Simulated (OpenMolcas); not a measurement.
**Cr⁴⁺ among point charges: CASSCF and CASPT2 levels and susceptibility**

How does a field of 4 point charges split the states of Cr⁴⁺, and what χT follows?

Program: OpenMolcas 26.06. Level of theory: state-averaged CASSCF and CASPT2, spin-orbit coupling by RASSI with atomic mean-field integrals. These are calculated values, not measurements, unless marked.

## (1) What is computed

- Species: Cr⁴⁺ (chromium, Z = 24, 20 electrons)
- Basis: ANO-RCC-VDZP [5s4p2d1f], 34 functions
- Scalar Hamiltonian: DKH2, point nucleus
- Inactive shells: 1s 2s 2p 3s 3p
- Active space: 2 electrons in 5 orbitals (3d)
- Some configurations of this space: 3d2
- Orbitals: optimised for each spin and parity, averaged over all roots

The outer shells:

3d2
```
3d [↑ ][↑ ][  ][  ][  ]
```

The ion sits among 4 point charges of -2 e arranged as a square (D4h), 1.87 Å from the ion.

Each step is its own input file, run in one work folder so that later steps find the files of earlier ones. Labels, J, g values, rates, χT and fits are worked out afterwards by a script from the matrices that RASSI stores. The input lists half of the charges; inversion (Group=XYZ) makes the rest.

## (2) Basis and integrals

Contents of a.inp:

```
&GATEWAY
Coord
1

Cr 0.0 0.0 0.0
Basis=ANO-RCC-VDZP
Group=XYZ
NoMove
AngMom=0.0 0.0 0.0
AMFI
XField
2 Angstrom 0
1.870000 0.000000 0.000000 -2.000000
0.000000 1.870000 0.000000 -2.000000
&SEWARD
```

Run with:

```bash
$ OMP_NUM_THREADS=1 MOLCAS_MEM=1689 MOLCAS_PROJECT=a pymolcas a.inp > a.log
```

The log of the run:

```text
Basis set label: CR.ANO-RCC...5S4P2D1F.

      Electronic valence basis set:
      ------------------
      Associated Effective Charge  24.000000 au
      Associated Actual Charge     24.000000 au
      Nuclear Model: Point charge

      Shell  nPrim  nBasis  Cartesian Spherical Contaminant
         s      21       5        X
         p      15       4        X
         d      10       2                 X
         f       6       1                 X
                  Relativistic Douglas-Kroll-Hess integrals:
                    - DKH order of Hamiltonian: 2
                    - DKH order of Properties : 0
                  Atomic mean-field integrals
```

## (3) Reference wave functions, triplets of even parity, 10 roots

Contents of a.inp:

```
&RASSCF
FileOrb=start.orb
Symmetry=1
Spin=3
nActEl=2 0 0
Inactive=3 6
Ras2=5 0
CIRoot=10 10 1
SDav=10
CIMx=300
Iter=120 100
PrWF=0.3
OrbListing=Nothing
MaxOrb=0
>>> COPY $Project.JobIph JOB001
```

Run with:

```bash
$ OMP_NUM_THREADS=1 MOLCAS_MEM=1689 MOLCAS_PROJECT=a pymolcas a.inp > a.log
```

start.orb holds the contracted functions of the basis, ordered by shell, or the orbitals of the step before.

The log of the run (excerpt; [...] marks lines left out):

```text
[...]
      Number of active orbitals                  5
[...]
      Spin quantum number                      1.0
[...]
      Active orbitals                            5   0
[...]
      Number of CSFs                            10
      Number of root(s) required                10
[...]
      Convergence after  9 iterations
[...]
      Natural orbitals and occupation numbers for root  1
      sym 1:   0.046799   0.953201   0.000000   0.953201   0.046799
      Natural orbitals and occupation numbers for root  2
      sym 1:   0.000000   0.183286   0.816714   0.816714   0.183286
      Natural orbitals and occupation numbers for root  3
      sym 1:   0.183286   0.816714   0.816714   0.183286   0.000000
::    RASSCF root number  1 Total energy:  -1055.08589975
::    RASSCF root number  2 Total energy:  -1055.08135271
::    RASSCF root number  3 Total energy:  -1055.08135271
[...]
::    RASSCF root number  7 Total energy:  -1055.04795637
::    RASSCF root number  8 Total energy:  -1054.98561425
::    RASSCF root number  9 Total energy:  -1054.98561425
::    RASSCF root number 10 Total energy:  -1054.92090616
```

## (4) Reference wave functions, singlets of even parity, 15 roots

Contents of a.inp:

```
&RASSCF
FileOrb=start.orb
Symmetry=1
Spin=1
nActEl=2 0 0
Inactive=3 6
Ras2=5 0
CIRoot=15 15 1
SDav=15
CIMx=300
Iter=120 100
PrWF=0.3
OrbListing=Nothing
MaxOrb=0
>>> COPY $Project.JobIph JOB002
```

The log of the run (excerpt; [...] marks lines left out):

```text
[...]
      Number of active orbitals                  5
[...]
      Spin quantum number                      0.0
[...]
      Active orbitals                            5   0
[...]
      Number of CSFs                            15
      Number of root(s) required                15
[...]
      Convergence after  9 iterations
[...]
      Natural orbitals and occupation numbers for root  1
      sym 1:   1.783845   0.015759   0.118982   0.015759   0.065656
      Natural orbitals and occupation numbers for root  2
      sym 1:   0.793431   0.793431   0.206569  -0.000000   0.206569
      Natural orbitals and occupation numbers for root  3
      sym 1:   0.928846  -0.000000   0.071154   0.071154   0.928846
::    RASSCF root number  1 Total energy:  -1055.01409090
::    RASSCF root number  2 Total energy:  -1055.01062747
::    RASSCF root number  3 Total energy:  -1055.00909661
[...]
::    RASSCF root number 12 Total energy:  -1054.93187537
::    RASSCF root number 13 Total energy:  -1054.88551342
::    RASSCF root number 14 Total energy:  -1054.88446025
::    RASSCF root number 15 Total energy:  -1054.76663587
```

## (5) State interaction with spin-orbit coupling

Contents of a.inp:

```
&RASSI
NrOfJobIphs=2 10 15
1 2 3 4 5 6 7 8 9 10
1 2 3 4 5 6 7 8 9 10 11 12 13 14 15
IphNames
JOB001
JOB002
EJob
SpinOrbit
DIPRint=1.0
SOCoupling=1000.0
Subsets=2
Property=9
'ANGMOM' 1 'ANGMOM' 2 'ANGMOM' 3 'MLTPL  1' 1 'MLTPL  1' 2 'MLTPL  1' 3
'AMFI' 1 'AMFI' 2 'AMFI' 3
SOProperty=3
'ANGMOM' 1 'ANGMOM' 2 'ANGMOM' 3
```

The log of the run:

```text
SPIN-FREE ENERGIES:
  (Shifted by EMIN (a.u.) =      -1055.0858997471)

 SF State       Relative EMIN(au)   Rel lowest level(eV)    D:o, cm**(-1)      L_eff

     1             0.0000000000        0.0000000000              0.0000         2.9
     2             0.0045470412        0.1237312946            997.9602         2.9
     3             0.0045470412        0.1237312946            997.9602         2.9
     4             0.0188671152        0.5134003595           4140.8532         3.0
     5             0.0372017017        1.0123098745           8164.8298         3.0
     6             0.0379433733        1.0324917873           8327.6079         3.0
     7             0.0379433733        1.0324917873           8327.6079         3.0
    11             0.0718088426        1.9540181530          15760.2193         3.1
    12             0.0752722748        2.0482629442          16520.3548         2.4
    13             0.0768031362        2.0899198049          16856.3400         3.1
    14             0.0768031362        2.0899198049          16856.3400         3.1
    15             0.0781765254        2.1272916287          17157.7641         2.6
     8             0.1002855018        2.7289075244          22010.1235         1.4
     9             0.1002855018        2.7289075244          22010.1235         1.4
    16             0.1135758482        3.0905562726          24927.0174         3.1
    17             0.1199989634        3.2653381421          26336.7283         3.8
    18             0.1203677009        3.2753720008          26417.6568         3.2
    19             0.1203677009        3.2753720008          26417.6568         3.2
    20             0.1367401173        3.7208881463          30010.9868         3.6
    21             0.1540243784        4.1912168510          33804.4437         3.9
    22             0.1540243784        4.1912168510          33804.4437         3.9
    10             0.1649935834        4.4897041249          36211.9059         1.2
    23             0.2003863256        5.4527897042          43979.7149         3.9
    24             0.2014395010        5.4814480656          44210.8602         4.0
    25             0.3192638745        8.6876126024          70070.3212         0.6
     Dipole printing threshold changed to   1.00000000E+00
Eigenvalues of complex Hamiltonian:
   -----------------------------------
  (Shifted by EMIN (a.u.) =      -1055.0858997471)

 SO State       Relative EMIN(au)   Rel lowest level(eV)    D:o, cm**(-1)     J-value

     1            -0.0012676481        0.0000000000              0.0000         2.3
     2            -0.0006411641        0.0170474986            137.4973         2.6
     3            -0.0006411641        0.0170474986            137.4973         2.6
     4             0.0038280850        0.1386619609           1118.3841         2.8
     5             0.0049727050        0.1698086573           1369.5992         2.6
     6             0.0049868041        0.1701923144           1372.6936         3.3
     7             0.0049868041        0.1701923144           1372.6936         3.3
     8             0.0049886618        0.1702428650           1373.1013         3.6
     9             0.0051702760        0.1751848396           1412.9610         2.8
    10             0.0187997592        0.5460619712           4404.2868         2.6
    11             0.0187997592        0.5460619712           4404.2868         2.6
    12             0.0190082520        0.5517353484           4450.0457         2.8
    13             0.0346831217        0.9782702819           7890.2819         1.1
    14             0.0357408134        1.0070515408           8122.4184         1.7
    15             0.0365276122        1.0284614253           8295.1008         1.8
    16             0.0365276122        1.0284614253           8295.1008         1.8
    17             0.0381186009        1.0717544339           8644.2825         3.0
    18             0.0387617689        1.0892559258           8785.4415         2.6
    19             0.0387617689        1.0892559258           8785.4415         2.6
    20             0.0401572657        1.1272293288           9091.7177         1.6
    21             0.0401606557        1.1273215755           9092.4617         1.6
    22             0.0718607730        1.9899257114          16049.8333         3.1
    23             0.0753681034        2.0853650348          16819.6033         1.5
    24             0.0768219291        2.1249256456          17138.6812         3.0
    25             0.0768219291        2.1249256456          17138.6812         3.0
    26             0.0781482479        2.1610166190          17429.7745         1.9
    27             0.0993860137        2.7389256679          22090.9253         1.3
    28             0.0995285486        2.7428042396          22122.2081         1.3
    29             0.1002004637        2.7610879805          22269.6764         1.6
    30             0.1002004637        2.7610879805          22269.6764         1.6
    31             0.1010717481        2.7847968378          22460.9013         1.4
    32             0.1011207744        2.7861309125          22471.6613         1.3
    33             0.1136789163        3.1278553625          25227.8549         3.1
    34             0.1200808980        3.3020621595          26632.9274         3.3
    35             0.1204911437        3.3132255133          26722.9660         3.0
    36             0.1204911437        3.3132255132          26722.9660         3.0
    37             0.1368127734        3.7573596831          30305.1496         3.1
    38             0.1540374840        4.2260679342          34085.5366         2.8
    39             0.1540374840        4.2260679342          34085.5366         2.8
    40             0.1650128714        4.5247234420          36494.3557         1.7
    41             0.1650477315        4.5256720332          36502.0066         1.5
Weights of the five most important spin-orbit-free states for each spin-orbit state.

 SO State  Total energy (au)           Spin-free states, spin, and weights
 -------------------------------------------------------------------------------------------------------
    1        -0.001268       1 1.0  0.8016    2 1.0  0.0989    3 1.0  0.0989   16 0.0  0.0003   11 0.0  0.0002
    2        -0.000641       1 1.0  0.8916    3 1.0  0.0919    2 1.0  0.0155    4 1.0  0.0005   13 0.0  0.0003
    3        -0.000641       1 1.0  0.8916    2 1.0  0.0919    3 1.0  0.0155    4 1.0  0.0005   14 0.0  0.0003
    4         0.003828       2 1.0  0.4999    3 1.0  0.4999    7 1.0  0.0001    6 1.0  0.0001   24 0.0  0.0000
    5         0.004973       3 1.0  0.4911    2 1.0  0.4911    4 1.0  0.0168   15 0.0  0.0006    6 1.0  0.0002
    6         0.004987       3 1.0  0.8827    1 1.0  0.1080    4 1.0  0.0080    5 1.0  0.0011   18 0.0  0.0001
    7         0.004987       2 1.0  0.8827    1 1.0  0.1080    4 1.0  0.0080    5 1.0  0.0011   19 0.0  0.0001
    8         0.004989       2 1.0  0.4005    3 1.0  0.4005    1 1.0  0.1981   11 0.0  0.0009    7 1.0  0.0000
    9         0.005170       2 1.0  0.4988    3 1.0  0.4988    5 1.0  0.0019   12 0.0  0.0003    7 1.0  0.0001
   10         0.018800       4 1.0  0.9829    5 1.0  0.0063    3 1.0  0.0045    2 1.0  0.0045    7 1.0  0.0007
   11         0.018800       4 1.0  0.9829    5 1.0  0.0063    2 1.0  0.0045    3 1.0  0.0045    6 1.0  0.0007
   12         0.019008       4 1.0  0.9786    3 1.0  0.0086    2 1.0  0.0086    7 1.0  0.0020    6 1.0  0.0020
```

These steps: 5.4 s of run time, 1 thread of Intel Xeon Platinum 8488C (Sapphire Rapids), shared host.

Spin-free states, with their symmetry labels:

```tsv
state	degeneracy	E (cm-1)	free-ion L (%)
3A2	1	0	F (94)
3E	2	998	F (90)
3B2	1	4141	F (100)
3B1	1	8165	F (100)
3E	2	8328	F (97)
1A1	1	15760	G (51)
1B2	1	16520	D (86)
1E	2	16856	G (51)
1B1	1	17158	D (75)
3E	2	22010	P (88)
1A1	1	24927	G (50)
1B2	1	26337	G (86)
1E	2	26418	G (54)
1B1	1	30011	G (75)
1E	2	33804	G (94)
3A2	1	36212	P (94)
1A1	1	43980	G (97)
1A2	1	44211	G (100)
1A1	1	70070	S (90)
```

With spin-orbit coupling:

| E (cm-1) | Degeneracy | Label | 2S+1 | g |
| --- | --- | --- | --- | --- |
| 0.0 | 1 | A1 | 3 |  |
| 137.5 | 2 | E | 3 | 0.00 0.00 3.77 |
| 1118 | 1 | A2 | 3 |  |
| 1370 | 1 | B1 | 3 |  |
| 1373 | 2 | E | 3 | 0.00 0.00 2.03 |
| 1373 | 1 | A1 | 3 |  |
| 1413 | 1 | B2 | 3 |  |
| 4404 | 2 | E | 3 | 0.00 0.00 3.31 |
| 4450 | 1 | B1 | 3 |  |
| 7890 | 1 | B2 | 3 |  |
| 8122 | 1 | B1 | 3 |  |
| 8295 | 2 | E | 3 | 0.00 0.00 4.93 |
| 8644 | 1 | B2 | 3 |  |
| 8785 | 2 | E | 3 | 0.00 0.00 5.43 |
| 9092 | 1 | A1 | 3 |  |
| 9092 | 1 | A2 | 3 |  |
| 16050 | 1 | A1 | 1 |  |
| 16820 | 1 | B2 | 1 |  |
| 17139 | 2 | E | 1 | 0.00 0.00 1.98 |
| 17430 | 1 | B1 | 1 |  |
| 22091 | 1 | A1 | 3 |  |
| 22122 | 1 | A2 | 3 |  |
| 22270 | 2 | E | 3 | 0.00 0.00 1.87 |
| 22461 | 1 | B2 | 3 |  |

Principal g values are given for doublets only; a zero marks a field direction without first-order Zeeman splitting.

Powder χT (cm³ K/mol): 0.00 at 2 K, 0.01 at 5 K, 0.02 at 10 K, 0.03 at 20 K, 0.09 at 50 K, 0.24 at 100 K, 0.36 at 150 K, 0.45 at 200 K, 0.53 at 250 K, 0.61 at 300 K.

Orbitals of the lowest block (energies include the constant potential of the surroundings):

```tsv
shell	space	energy (hartree)	mean occupation	⟨r²⟩ (bohr²)
1s	inactive	-222.0667	2.000	0.00539
2s	inactive	-26.6945	2.000	0.100
2p	inactive	-22.3247	6.000	0.0823
3s	inactive	-3.3262	2.000	0.891
3p	inactive	-1.9961	6.000	0.997
3d	RAS2		2.000	1.28
```

[end of part 1 of 2]
